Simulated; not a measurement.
# AuCF: one candidate of a structure search, part 2 of 2

Where does this trial cell of AuCF go when cell and atoms are let free?

DFT PBE, scalar-relativistic, plane waves, PAW. The steps go on from the part before.

### Step 4. Full relaxation

Contents of input.yaml:

```yaml
crystal:
  lattice:
    - [3.10444744, 0.0, 0.0]
    - [0.0, 3.10444744, 0.0]
    - [0.0, 0.0, 4.26788163]
  atoms:
    - { symbol: C, position: [0.5, 0.5, 0.0] }
    - { symbol: Au, position: [0.0, 0.0, 0.0] }
    - { symbol: F, position: [0.0, 0.0, 0.5] }
basis:
  ecutwfc: 420
kpoints:
  mp_grid: { grid: [14, 14, 12] }
hamiltonian:
  xc: pbe
scf:
  occupations: { method: gaussian, width: 0.1 }
output:
  forces: true
  stress: true
  eigenvalues: true
relax:
  adjacent_minimum: "off"
  f_tol: 0.01
  max_steps: 80
  cell: { stress_tol: 0.05 }
```

Started as:

```
$ dft run input.yaml --threads 1 --pin off --max-ram 2048MiB --backend cpu --events-out ev --progress --plain --runs-dir out
```

The program printed:

```text
Warning: RAYON_NUM_THREADS=1 ignored (pool sized by the plan → 1); use --threads N
Engine: dft, aarch64-unknown-linux-gnu
Pseudopotentials: kind: paw
Pseudopotential: C, paw, valence charge 4, recommended cutoff 420 eV (normal), C.paw
Pseudopotential: Au, paw, valence charge 19, recommended cutoff 420 eV (normal), Au.paw
Pseudopotential: F, paw, valence charge 7, recommended cutoff 420 eV (normal), F.paw
Functional definition: PBE
  parameter kappa = 0.804
  parameter beta = 0.06672455060314922
  exchange = pbe_x(kappa = kappa, mu = beta*pi^2/3)
  correlation = pbe_c(beta = beta)
Crystal: 3 atoms, lattice volume = 41.132 Å³
Basis set: ecut = 420 eV, 799 PW (Γ), exchange–correlation on 48×48×60 points (8 copies of the dense FFT grid, shifted against one another)
Bands: 19, of which v1, the nominal top of the filled ones, is band 15 counted from 1 (14 counted from 0)
Symmetry: 16 space group operations
Space group: P4/mmm (ITA 123), of the structure as read, at distance tolerance 3.5e-5 Å
k-points: 252 of 2352
Non-local potential: C, projectors of the file, l = 0: 2, l = 1: 2, l = 2: 1
Non-local potential: Au, projectors of the file, l = 0: 3, l = 1: 2, l = 2: 2, l = 3: 1
Non-local potential: F, projectors of the file, l = 0: 2, l = 1: 2, l = 2: 1
PAW form: soft (Blöchl's): semilocal exchange-correlation on the pseudo side does not see the compensation charge
PAW one-centre angular grid: C, 110 points (default); XC on 64 Gauss nodes
PAW one-centre angular grid: Au, 590 points (default); XC on 64 Gauss nodes
PAW one-centre angular grid: F, 110 points (default); XC on 64 Gauss nodes
Initial density: superposition of atomic densities (neutral atoms: chi_scale 0, normalization atom), corrected by the library's trained network
Initial wavefunctions: pseudopotential atomic-orbital guess
Functional: x = pbe(κ = 0.804, μ = 0.2195149727645171), c = pbe(β = 0.06672455060314922)
SCF iter   1: F=—  HF=-14202.643545 eV  |F-HF|=—  |Δ(HF+E_count)|=         —  Δρ=1.46e-2  dr2=9.56e-2  ethr=1.77e-3  ⟨swp⟩=5.7  Hψ=21775  notcnv=0
preconditioner: auto → LDOS  [metal: Δε(μ)=0.005 eV  Ē_g=11.601 eV  σ=0.100 eV  W_gap=0.03  n_scr=14 (ndim 8)  ℏωp=27.2 eV  f_vac=0.104  D(μ)=1.97/eV (n_scr^D=18)  β→1.0]
SCF iter   2: F=—  HF=-14202.627506 eV  |F-HF|=—  |Δ(HF+E_count)|=   1.60e-2  Δρ=3.95e-3  dr2=3.44e-3  ethr=3.19e-4  ⟨swp⟩=2.0  Hψ=7603  notcnv=0  defer=13
SCF iter   3: F=—  HF=-14202.628527 eV  |F-HF|=—  |Δ(HF+E_count)|=   1.02e-3  Δρ=2.05e-3  dr2=2.01e-3  ethr=1.15e-5  ⟨swp⟩=2.1  Hψ=8424  notcnv=0  defer=13
SCF iter   4: F=—  HF=-14202.628338 eV  |F-HF|=—  |Δ(HF+E_count)|=   1.89e-4  Δρ=4.48e-4  dr2=7.06e-5  ethr=6.69e-6  ⟨swp⟩=2.2  Hψ=8344  notcnv=0  defer=13
SCF iter   5: F=—  HF=-14202.628394 eV  |F-HF|=—  |Δ(HF+E_count)|=   5.59e-5  Δρ=9.80e-5  dr2=1.82e-6  ethr=2.35e-7  ⟨swp⟩=2.0  Hψ=7383  notcnv=0  defer=13
SCF iter   6: F=-14202.628395 eV  HF=-14202.628395 eV  |F-HF|=5.34e-8  |Δ(HF+E_count)|=   1.12e-6  Δρ=1.66e-5  dr2=8.39e-8  ethr=3.33e-10  ⟨swp⟩=4.5  Hψ=24030  notcnv=0
SCF 1 converged in 6 iterations: F = -14202.628395 eV  dr2 = 8.39e-8
relax step   1: F+E_penalty+E_count = -14202.62839515 eV  Δ(F+E_penalty+E_count) = +0.000e0 eV  max|allowed force component| = 3.632e-29 eV/Å  Δτ_max = 0.0000 Å  P = +2.498 GPa  Ω = 41.132 Å³  (6 SCF iters, dr2 threshold 1.00e-7 eV, accepted)
Crystal: 3 atoms, lattice volume = 41.602 Å³
Basis set: ecut = 420 eV, 807 PW (Γ), exchange–correlation on 48×48×60 points (8 copies of the dense FFT grid, shifted against one another)
Initial density: handed on by an earlier stage of this run
Initial wavefunctions: those handed on with the density
iter 1 solved again at ethr=1.17e-4 eV; its pass at ethr=3.10e-3 eV (dr2=3.50e-2 eV) is discarded
SCF iter   1: F=—  HF=-14202.778339 eV  |F-HF|=—  |Δ(HF+E_count)|=         —  Δρ=9.39e-3  dr2=3.39e-2  ethr=1.17e-4  ⟨swp⟩=1.0  Hψ=26780  notcnv=0
preconditioner: auto → LDOS  [metal: Δε(μ)=0.005 eV  Ē_g=11.603 eV  σ=0.100 eV  W_gap=0.03  n_scr=14 (ndim 8)  ℏωp=27.0 eV  f_vac=0.123  D(μ)=1.44/eV (n_scr^D=14)  β→1.0]
SCF iter   2: F=—  HF=-14202.770470 eV  |F-HF|=—  |Δ(HF+E_count)|=   7.87e-3  Δρ=5.02e-3  dr2=6.75e-3  ethr=1.13e-4  ⟨swp⟩=2.5  Hψ=8366  notcnv=0
SCF iter   3: F=—  HF=-14202.769253 eV  |F-HF|=—  |Δ(HF+E_count)|=   1.22e-3  Δρ=1.43e-3  dr2=6.13e-4  ethr=2.25e-5  ⟨swp⟩=2.1  Hψ=8667  notcnv=0
SCF iter   4: F=—  HF=-14202.769191 eV  |F-HF|=—  |Δ(HF+E_count)|=   6.17e-5  Δρ=5.72e-4  dr2=1.32e-4  ethr=2.04e-6  ⟨swp⟩=2.0  Hψ=7598  notcnv=0
SCF iter   5: F=—  HF=-14202.769306 eV  |F-HF|=—  |Δ(HF+E_count)|=   1.15e-4  Δρ=1.11e-4  dr2=4.22e-6  ethr=4.40e-7  ⟨swp⟩=1.6  Hψ=5743  notcnv=0
SCF iter   6: F=-14202.769308 eV  HF=-14202.769307 eV  |F-HF|=5.46e-8  |Δ(HF+E_count)|=   1.76e-6  Δρ=1.87e-5  dr2=1.19e-7  ethr=1.00e-9  ⟨swp⟩=4.5  Hψ=22897  notcnv=0
SCF 2 converged in 6 iterations: F = -14202.769308 eV  dr2 = 1.19e-7
relax step   2: F+E_penalty+E_count = -14202.76930751 eV  Δ(F+E_penalty+E_count) = -1.409e-1 eV  max|allowed force component| = 1.154e-29 eV/Å  Δτ_max = 0.0000 Å  P = +0.246 GPa  Ω = 41.602 Å³  energy of the carried Pulay correction = -8.548e-5 eV  (6 SCF iters, dr2 threshold 3.00e-7 eV, accepted)
Crystal: 3 atoms, lattice volume = 41.052 Å³
Basis set: ecut = 420 eV, 783 PW (Γ), exchange–correlation on 48×48×60 points (8 copies of the dense FFT grid, shifted against one another)
iter 1 solved again at ethr=7.40e-5 eV; its pass at ethr=3.10e-3 eV (dr2=2.22e-2 eV) is discarded
SCF iter   1: F=—  HF=-14202.801180 eV  |F-HF|=—  |Δ(HF+E_count)|=         —  Δρ=7.90e-3  dr2=2.21e-2  ethr=7.40e-5  ⟨swp⟩=1.0  Hψ=27506  notcnv=0
preconditioner: auto → LDOS  [metal: Δε(μ)=0.015 eV  Ē_g=11.681 eV  σ=0.100 eV  W_gap=0.08  n_scr=14 (ndim 8)  ℏωp=27.2 eV  f_vac=0.115  D(μ)=1.24/eV (n_scr^D=6)  β→1.0]
SCF iter   2: F=—  HF=-14202.798150 eV  |F-HF|=—  |Δ(HF+E_count)|=   3.03e-3  Δρ=4.17e-3  dr2=5.04e-3  ethr=7.36e-5  ⟨swp⟩=2.1  Hψ=7643  notcnv=0
SCF iter   3: F=—  HF=-14202.797038 eV  |F-HF|=—  |Δ(HF+E_count)|=   1.11e-3  Δρ=9.74e-4  dr2=3.01e-4  ethr=1.68e-5  ⟨swp⟩=2.1  Hψ=7752  notcnv=0
SCF iter   4: F=—  HF=-14202.796999 eV  |F-HF|=—  |Δ(HF+E_count)|=   3.90e-5  Δρ=2.37e-4  dr2=2.01e-5  ethr=1.00e-6  ⟨swp⟩=2.7  Hψ=7669  notcnv=0
SCF iter   5: F=—  HF=-14202.797166 eV  |F-HF|=—  |Δ(HF+E_count)|=   1.67e-4  Δρ=5.01e-5  dr2=8.69e-7  ethr=6.70e-8  ⟨swp⟩=2.2  Hψ=7047  notcnv=0
SCF iter   6: F=-14202.797166 eV  HF=-14202.797166 eV  |F-HF|=8.22e-9  |Δ(HF+E_count)|=   1.07e-7  Δρ=6.70e-6  dr2=9.06e-9  ethr=1.00e-9  ⟨swp⟩=6.1  Hψ=21709  notcnv=0
SCF 3 converged in 6 iterations: F = -14202.797166 eV  dr2 = 9.06e-9
relax step   3: F+E_penalty+E_count = -14202.79716590 eV  Δ(F+E_penalty+E_count) = -2.786e-2 eV  max|allowed force component| = 3.934e-31 eV/Å  Δτ_max = 0.0000 Å  P = +2.479 GPa  Ω = 41.052 Å³  energy of the carried Pulay correction = +2.413e-3 eV  (6 SCF iters, dr2 threshold 3.00e-7 eV, accepted)
Crystal: 3 atoms, lattice volume = 41.735 Å³
iter 1 solved again at ethr=5.60e-5 eV; its pass at ethr=3.10e-3 eV (dr2=1.68e-2 eV) is discarded
SCF iter   1: F=—  HF=-14202.804090 eV  |F-HF|=—  |Δ(HF+E_count)|=         —  Δρ=5.36e-3  dr2=1.71e-2  ethr=5.60e-5  ⟨swp⟩=1.0  Hψ=25941  notcnv=0
preconditioner: auto → LDOS  [metal: Δε(μ)=0.005 eV  Ē_g=11.594 eV  σ=0.100 eV  W_gap=0.03  n_scr=14 (ndim 8)  ℏωp=27.0 eV  f_vac=0.116  D(μ)=1.22/eV (n_scr^D=6)  β→1.0]
SCF iter   2: F=—  HF=-14202.800572 eV  |F-HF|=—  |Δ(HF+E_count)|=   3.52e-3  Δρ=1.62e-3  dr2=7.00e-4  ethr=5.60e-5  ⟨swp⟩=2.1  Hψ=5726  notcnv=0
SCF iter   3: F=—  HF=-14202.800888 eV  |F-HF|=—  |Δ(HF+E_count)|=   3.16e-4  Δρ=9.51e-4  dr2=3.67e-4  ethr=2.33e-6  ⟨swp⟩=2.0  Hψ=8335  notcnv=0
SCF iter   4: F=—  HF=-14202.800841 eV  |F-HF|=—  |Δ(HF+E_count)|=   4.69e-5  Δρ=2.76e-4  dr2=4.43e-5  ethr=1.22e-6  ⟨swp⟩=2.3  Hψ=8041  notcnv=0
SCF iter   5: F=—  HF=-14202.801017 eV  |F-HF|=—  |Δ(HF+E_count)|=   1.76e-4  Δρ=7.04e-5  dr2=1.99e-6  ethr=1.48e-7  ⟨swp⟩=2.2  Hψ=6570  notcnv=0
SCF iter   6: F=-14202.801017 eV  HF=-14202.801017 eV  |F-HF|=3.70e-9  |Δ(HF+E_count)|=   9.23e-8  Δρ=9.18e-6  dr2=2.66e-8  ethr=1.00e-9  ⟨swp⟩=6.5  Hψ=21531  notcnv=0
SCF 4 converged in 6 iterations: F = -14202.801017 eV  dr2 = 2.66e-8
relax step   4: F+E_penalty+E_count = -14202.80101689 eV  Δ(F+E_penalty+E_count) = -3.851e-3 eV  max|allowed force component| = 8.431e-30 eV/Å  Δτ_max = 0.0000 Å  P = +0.091 GPa  Ω = 41.735 Å³  energy of the carried Pulay correction = +4.794e-4 eV  (6 SCF iters, dr2 threshold 3.00e-7 eV, accepted)
Crystal: 3 atoms, lattice volume = 41.764 Å³
iter 1 solved again at ethr=9.33e-8 eV; its pass at ethr=3.10e-3 eV (dr2=2.80e-5 eV) is discarded
SCF iter   1: F=—  HF=-14202.800784 eV  |F-HF|=—  |Δ(HF+E_count)|=         —  Δρ=2.15e-4  dr2=2.91e-5  ethr=9.33e-8  ⟨swp⟩=2.2  Hψ=23974  notcnv=0
preconditioner: auto → LDOS  [metal: Δε(μ)=0.010 eV  Ē_g=11.549 eV  σ=0.100 eV  W_gap=0.05  n_scr=14 (ndim 8)  ℏωp=27.0 eV  f_vac=0.115  D(μ)=1.22/eV (n_scr^D=6)  β→1.0]
SCF iter   2: F=—  HF=-14202.800955 eV  |F-HF|=—  |Δ(HF+E_count)|=   1.72e-4  Δρ=6.78e-5  dr2=9.78e-7  ethr=9.33e-8  ⟨swp⟩=2.0  Hψ=6611  notcnv=0
SCF iter   3: F=—  HF=-14202.800950 eV  |F-HF|=—  |Δ(HF+E_count)|=   5.04e-6  Δρ=3.50e-5  dr2=5.81e-7  ethr=3.26e-9  ⟨swp⟩=2.0  Hψ=8310  notcnv=0
SCF iter   4: F=-14202.800950 eV  HF=-14202.800950 eV  |F-HF|=3.90e-9  |Δ(HF+E_count)|=   8.10e-8  Δρ=6.23e-6  dr2=1.43e-8  ethr=9.29e-11  ⟨swp⟩=3.5  Hψ=21264  notcnv=0
SCF 5 converged in 4 iterations: F = -14202.800950 eV  dr2 = 1.43e-8
relax step   5: F+E_penalty+E_count = -14202.80095031 eV  Δ(F+E_penalty+E_count) = +6.659e-5 eV  max|allowed force component| = 4.068e-31 eV/Å  Δτ_max = 0.0000 Å  P = -0.001 GPa  Ω = 41.764 Å³  energy of the carried Pulay correction = +4.044e-4 eV  (4 SCF iters, dr2 threshold 2.79e-8 eV, accepted)
Basis set: ecut = 420 eV, 807 PW (Γ), exchange–correlation on 48×48×64 points (8 copies of the dense FFT grid, shifted against one another)
Initial wavefunctions: pseudopotential atomic-orbital guess (no wavefunctions were taken with the density)
iter 1 solved again at ethr=2.24e-7 eV; its pass at ethr=3.10e-3 eV (dr2=6.72e-5 eV) is discarded
SCF iter   1: F=—  HF=-14202.802948 eV  |F-HF|=—  |Δ(HF+E_count)|=         —  Δρ=9.94e-4  dr2=2.13e-5  ethr=2.24e-7  ⟨swp⟩=3.0  Hψ=34440  notcnv=0
preconditioner: auto → LDOS  [metal: Δε(μ)=0.015 eV  Ē_g=11.547 eV  σ=0.100 eV  W_gap=0.09  n_scr=14 (ndim 8)  ℏωp=27.0 eV  f_vac=0.113  D(μ)=1.22/eV (n_scr^D=6)  β→1.0]
SCF iter   2: F=—  HF=-14202.804705 eV  |F-HF|=—  |Δ(HF+E_count)|=   1.76e-3  Δρ=2.25e-4  dr2=1.32e-5  ethr=7.12e-8  ⟨swp⟩=2.0  Hψ=7589  notcnv=0
SCF iter   3: F=—  HF=-14202.804693 eV  |F-HF|=—  |Δ(HF+E_count)|=   1.23e-5  Δρ=5.85e-5  dr2=2.97e-7  ethr=4.41e-8  ⟨swp⟩=2.0  Hψ=7453  notcnv=0
SCF iter   4: F=—  HF=-14202.804698 eV  |F-HF|=—  |Δ(HF+E_count)|=   5.27e-6  Δρ=1.01e-5  dr2=2.19e-8  ethr=9.91e-10  ⟨swp⟩=2.0  Hψ=7606  notcnv=0
SCF iter   5: F=—  HF=-14202.804698 eV  |F-HF|=—  |Δ(HF+E_count)|=   2.57e-8  Δρ=2.57e-6  dr2=1.76e-9  ethr=7.29e-11  ⟨swp⟩=2.6  Hψ=8526  notcnv=0
SCF iter   6: F=—  HF=-14202.804698 eV  |F-HF|=—  |Δ(HF+E_count)|=   1.23e-9  Δρ=4.71e-7  dr2=8.00e-11  ethr=5.88e-12  ⟨swp⟩=2.1  Hψ=6837  notcnv=0
SCF iter   7: F=-14202.804698 eV  HF=-14202.804698 eV  |F-HF|=5.46e-12  |Δ(HF+E_count)|=  6.00e-11  Δρ=1.01e-7  dr2=3.75e-12  ethr=1.00e-12  ⟨swp⟩=6.0  Hψ=21451  notcnv=0
SCF 6 converged in 7 iterations: F = -14202.804698 eV  dr2 = 3.75e-12
relax step   6: F+E_penalty+E_count = -14202.80469795 eV  Δ(F+E_penalty+E_count) = -3.748e-3 eV  max|allowed force component| = 3.939e-31 eV/Å  Δτ_max = 0.0000 Å  P = +0.159 GPa  Ω = 41.764 Å³  stress off target by 5.69e-1 GPa  SCF on the basis re-selected at this cell (its energy is not comparable with the rows above)  (7 SCF iters)
basis re-selected at this cell: Δ(F+E_penalty+E_count) = -3.748e-3 eV, ΔP = +0.160 GPa vs the last step (what re-selecting the basis moved, of the pressure what is left beyond the Pulay correction that the steps carried, after the strain that the cell walked since its last selection, with what the two solves' SCF thresholds leave and, on support functions, any second-order correction that the steps lacked; it is no measure of the basis error at this ecutwfc). The dense FFT grid was sized anew with the basis: this SCF ran on 24×24×32 points, the steps before it on 24×24×30, so part of this shift can come from that change (see relax.cell in the input reference). This SCF's stress stands 5.69e-1 GPa from its target on what of the cell is left free (relax.cell.stress_tol is 5.00e-2 GPa) and its largest allowed force component is 3.94e-31 eV/Å (relax.f_tol is 1.00e-2 eV/Å): not within both, so this SCF does not close the relaxation
Crystal: 3 atoms, lattice volume = 41.830 Å³
iter 1 solved again at ethr=6.88e-7 eV; its pass at ethr=3.10e-3 eV (dr2=2.06e-4 eV) is discarded
SCF iter   1: F=—  HF=-14202.804869 eV  |F-HF|=—  |Δ(HF+E_count)|=         —  Δρ=5.14e-4  dr2=1.47e-4  ethr=6.88e-7  ⟨swp⟩=2.0  Hψ=25115  notcnv=0
preconditioner: auto → LDOS  [metal: Δε(μ)=0.018 eV  Ē_g=11.542 eV  σ=0.100 eV  W_gap=0.10  n_scr=14 (ndim 8)  ℏωp=26.9 eV  f_vac=0.113  D(μ)=1.21/eV (n_scr^D=6)  β→1.0]
SCF iter   2: F=—  HF=-14202.804753 eV  |F-HF|=—  |Δ(HF+E_count)|=   1.17e-4  Δρ=1.96e-4  dr2=8.38e-6  ethr=4.89e-7  ⟨swp⟩=2.6  Hψ=7460  notcnv=0
SCF iter   3: F=—  HF=-14202.804757 eV  |F-HF|=—  |Δ(HF+E_count)|=   4.08e-6  Δρ=8.63e-5  dr2=1.80e-6  ethr=2.79e-8  ⟨swp⟩=2.0  Hψ=7599  notcnv=0
SCF iter   4: F=-14202.804757 eV  HF=-14202.804757 eV  |F-HF|=1.10e-7  |Δ(HF+E_count)|=   2.68e-7  Δρ=2.56e-5  dr2=1.94e-7  ethr=1.00e-9  ⟨swp⟩=3.3  Hψ=20128  notcnv=0
SCF 7 converged in 4 iterations: F = -14202.804757 eV  dr2 = 1.94e-7
relax step   7: F+E_penalty+E_count = -14202.80475659 eV  Δ(F+E_penalty+E_count) = -5.864e-5 eV  max|allowed force component| = 2.108e-30 eV/Å  Δτ_max = 0.0000 Å  P = +0.019 GPa  Ω = 41.830 Å³  energy of the carried Pulay correction = -1.156e-4 eV  (4 SCF iters, dr2 threshold 3.00e-7 eV, accepted)
iter 1 solved again at ethr=1.10e-7 eV; its pass at ethr=3.10e-3 eV (dr2=3.29e-5 eV) is discarded
SCF iter   1: F=—  HF=-14202.804853 eV  |F-HF|=—  |Δ(HF+E_count)|=         —  Δρ=9.37e-5  dr2=4.06e-7  ethr=1.10e-7  ⟨swp⟩=3.2  Hψ=34685  notcnv=0
preconditioner: auto → LDOS  [metal: Δε(μ)=0.008 eV  Ē_g=11.534 eV  σ=0.100 eV  W_gap=0.04  n_scr=14 (ndim 8)  ℏωp=26.9 eV  f_vac=0.113  D(μ)=1.21/eV (n_scr^D=6)  β→1.0]
SCF iter   2: F=—  HF=-14202.804851 eV  |F-HF|=—  |Δ(HF+E_count)|=   1.87e-6  Δρ=2.89e-5  dr2=1.98e-7  ethr=1.35e-9  ⟨swp⟩=2.3  Hψ=8014  notcnv=0
SCF iter   3: F=—  HF=-14202.804851 eV  |F-HF|=—  |Δ(HF+E_count)|=   3.52e-7  Δρ=7.94e-6  dr2=5.08e-9  ethr=6.61e-10  ⟨swp⟩=2.0  Hψ=7442  notcnv=0
SCF iter   4: F=—  HF=-14202.804851 eV  |F-HF|=—  |Δ(HF+E_count)|=   3.41e-7  Δρ=1.04e-6  dr2=4.04e-10  ethr=1.69e-11  ⟨swp⟩=2.0  Hψ=7583  notcnv=0
SCF iter   5: F=—  HF=-14202.804851 eV  |F-HF|=—  |Δ(HF+E_count)|=  7.35e-10  Δρ=5.59e-7  dr2=7.28e-11  ethr=1.35e-12  ⟨swp⟩=2.3  Hψ=7890  notcnv=0
SCF iter   6: F=-14202.804851 eV  HF=-14202.804851 eV  |F-HF|=8.55e-11  |Δ(HF+E_count)|=  7.33e-10  Δρ=2.01e-7  dr2=8.11e-12  ethr=1.00e-12  ⟨swp⟩=6.0  Hψ=21317  notcnv=0
SCF 8 converged in 6 iterations: F = -14202.804851 eV  dr2 = 8.11e-12
relax step   8: F+E_penalty+E_count = -14202.80485101 eV  Δ(F+E_penalty+E_count) = -9.442e-5 eV  max|allowed force component| = 2.334e-30 eV/Å  Δτ_max = 0.0000 Å  P = +0.017 GPa  Ω = 41.830 Å³  stress off target by 4.07e-2 GPa  SCF on the basis re-selected at this cell (its energy is not comparable with the rows above)  (6 SCF iters)
basis re-selected at this cell: Δ(F+E_penalty+E_count) = -9.442e-5 eV, ΔP = -0.002 GPa vs the last step (what re-selecting the basis moved, of the pressure what is left beyond the Pulay correction that the steps carried, after the strain that the cell walked since its last selection, with what the two solves' SCF thresholds leave and, on support functions, any second-order correction that the steps lacked; it is no measure of the basis error at this ecutwfc). This SCF's stress stands 4.07e-2 GPa from its target on what of the cell is left free (relax.cell.stress_tol is 5.00e-2 GPa) and its largest allowed force component is 2.33e-30 eV/Å (relax.f_tol is 1.00e-2 eV/Å): within both
SCF converged after 6 iterations
Free energy (F): -14202.804851 eV
Harris-Foulkes:  -14202.804851 eV  (|F-HF|=8.55e-11)
Internal energy: -14202.798818 eV  (E = F + TS)
E sigma→0 (E₀):  -14202.801834 eV
Entropy (-TS):   -0.006033 eV (-2.011 meV/atom)
Fermi energy:    9.266596 eV
--- Per-component energies (eV) ---
  E_band       = -425.698934
  E_kinetic    = 886.812175
  E_local      = -3331.049550  (includes V_loc(G=0)·N_el)
  E_nonlocal   = 172.741858
  E_hartree    = 1353.212968
  E_xc         = -352.288105
  E_vxc        = -432.321254  (∫ρ·V_xc dr)
  E_paw        = -10002.378211  (= ΣΔE_a)
  E_vpaw       = -428.311654  (= ΣTr[D̂ρ^β])
  E_aug_tail   = 0.003536  (compensation charges beyond the density's cutoff)
  E_ewald      = -2929.853489
  E_smearing   = -0.006033  (= −TS)
  E_closure    = 0.000000  (closes the sum)
  Σ components = -14202.804851   (vs F -14202.804851, Δ=0.00e0)
--- Forces (eV/Å), atoms counted from 1 ---
  atom   1  C      0.00000000     0.00000000     0.00000000
  atom   2  Au     0.00000000     0.00000000     0.00000000
  atom   3  F      0.00000000    -0.00000000     0.00000000
  max |Σ_I F_I| component: 4.83e-30 eV/Å
--- Stress (GPa, compression-positive) ---
        0.005195      -0.000000      -0.000000
       -0.000000       0.005195      -0.000000
       -0.000000      -0.000000       0.040710
  P = ⅓ Tr σ = 0.0170 GPa (0.170 kbar)
--- Band table (eV; the first three rows and the last of 252) ---
  k-point 0: bands = ["-97.5524", "-49.0525", "-49.0525", "-48.6564", "-12.2797", "-4.0661", "2.5098", "4.4521", "4.5169", "5.0407", "5.0407", "5.7767", "7.1621", "7.1621", "8.4672", "8.6221", "8.6221", "15.0004", "18.3432"]
  k-point 1: bands = ["-97.5524", "-49.0525", "-49.0525", "-48.6564", "-12.2730", "-4.0692", "2.5101", "4.2310", "4.4522", "5.0196", "5.0196", "6.0525", "7.1973", "7.1973", "8.4930", "8.6152", "8.6152", "15.0443", "18.3884"]
  k-point 2: bands = ["-97.5524", "-49.0525", "-49.0525", "-48.6565", "-12.2547", "-4.0779", "2.5110", "3.7241", "4.4523", "4.9648", "4.9648", "6.5084", "7.2924", "7.2924", "8.5899", "8.5954", "8.5954", "15.1749", "18.4877"]
  k-point 251: bands = ["-97.5486", "-49.1130", "-49.1130", "-48.6466", "-11.9470", "-2.8525", "2.9717", "3.7046", "3.7046", "5.4875", "5.4875", "5.8736", "7.0777", "7.0777", "7.8016", "8.9293", "9.5223", "14.2261", "22.1007"]
--- Relaxed structure (6 steps of the walk, 6 accepted, 2 SCFs on fresh bases) ---
  F+E_penalty+E_count = -14202.80485101 eV   max|allowed force component| = 2.334e-30 eV/Å   (the final SCF, on the basis selected at the relaxed cell)
  cell:  # Å, volume = 41.8296 Å³
    - [3.030584987054629, -6.928264491827149e-34, 1.39322606274273e-32]
    - [-6.928264491827149e-34, 3.030584987054629, 2.9445124090265383e-33]
    - [1.8677396182702128e-32, 4.048008756041754e-33, 4.554392890484162]
  atoms:
    - { symbol: C, position: [0.49999999999999994, 0.49999999999999994, 1.2456692987802e-35] }
    - { symbol: Au, position: [2.0679256471131577e-34, -4.135851294226312e-35, 3.29044720432502e-36] }
    - { symbol: F, position: [8.271702588452639e-35, 2.0679256471131684e-35, 0.49999999999999994] }
```

Wall time 75 s (1 thread of Arm Neoverse V2, shared host); peak memory 0.45 GiB.

Relaxation path:

| step | energy from step 1 (eV/cell) | largest force component (eV/Å) | pressure (GPa) | volume (Å³) |
| --- | --- | --- | --- | --- |
| 1 | 0.0000 | 0.0000 | 2.50 | 41.13 |
| 2 | -0.1409 | 0.0000 | 0.25 | 41.60 |
| 3 | -0.1688 | 0.0000 | 2.48 | 41.05 |
| 4 | -0.1726 | 0.0000 | 0.09 | 41.73 |
| 5 | -0.1726 | 0.0000 | 0.00 | 41.76 |
| 6 | -0.1763 | 0.0000 | 0.16 | 41.76 |
| 7 | -0.1764 | 0.0000 | 0.02 | 41.83 |
| 8 | -0.1765 | 0.0000 | 0.02 | 41.83 |

Step 1 is the start. Steps 6, 8 each repeat the geometry before them on a plane-wave basis chosen anew, so the energy can jump there without any move.

|  | before | after | change |
| --- | --- | --- | --- |
| a (Å) | 3.104 | 3.031 | -2.4 % |
| b (Å) | 3.104 | 3.031 | -2.4 % |
| c (Å) | 4.268 | 4.554 | +6.7 % |
| volume (Å³/atom) | 13.71 | 13.94 | +1.7 % |
| shortest distance (Å) | 2.134 | 2.143 | +0.4 % |
| space group (0.01 Å) | P4/mmm | P4/mmm | same |

Forces and stress were held to the start's 16 operations: a distortion of lower symmetry was not tested.

### Step 5. What came out

The summary covers parts 1 to 2. Changes of volume or cell count from the first structure of part 1.

```
                                                              quantity                                                                      value
                                symmetry at the end (tolerance 0.05 Å)                                               space group P4/mmm (No. 123)
                                                     conventional cell  a = 3.031 Å, b = 3.031 Å, c = 4.554 Å, α = 90.00°, β = 90.00°, γ = 90.00°
                                                                volume                                                              13.94 Å³/atom
energy over the elements (uncorrected; H, N, O, F and Cl as molecules)                                                              +1.02 eV/atom
                                                       gap on the mesh                                                               none (metal)
```

In words: The space group P4/mmm (No. 123) is kept, and the volume per atom grows by 1.7 % from the first guess. The formation energy is positive, so the separate elements lie lower. No finished test with a distortion of lower symmetry is shown, so the end may be a saddle point. The runs treat Au without spin-orbit coupling. Other magnetic orders were not searched.
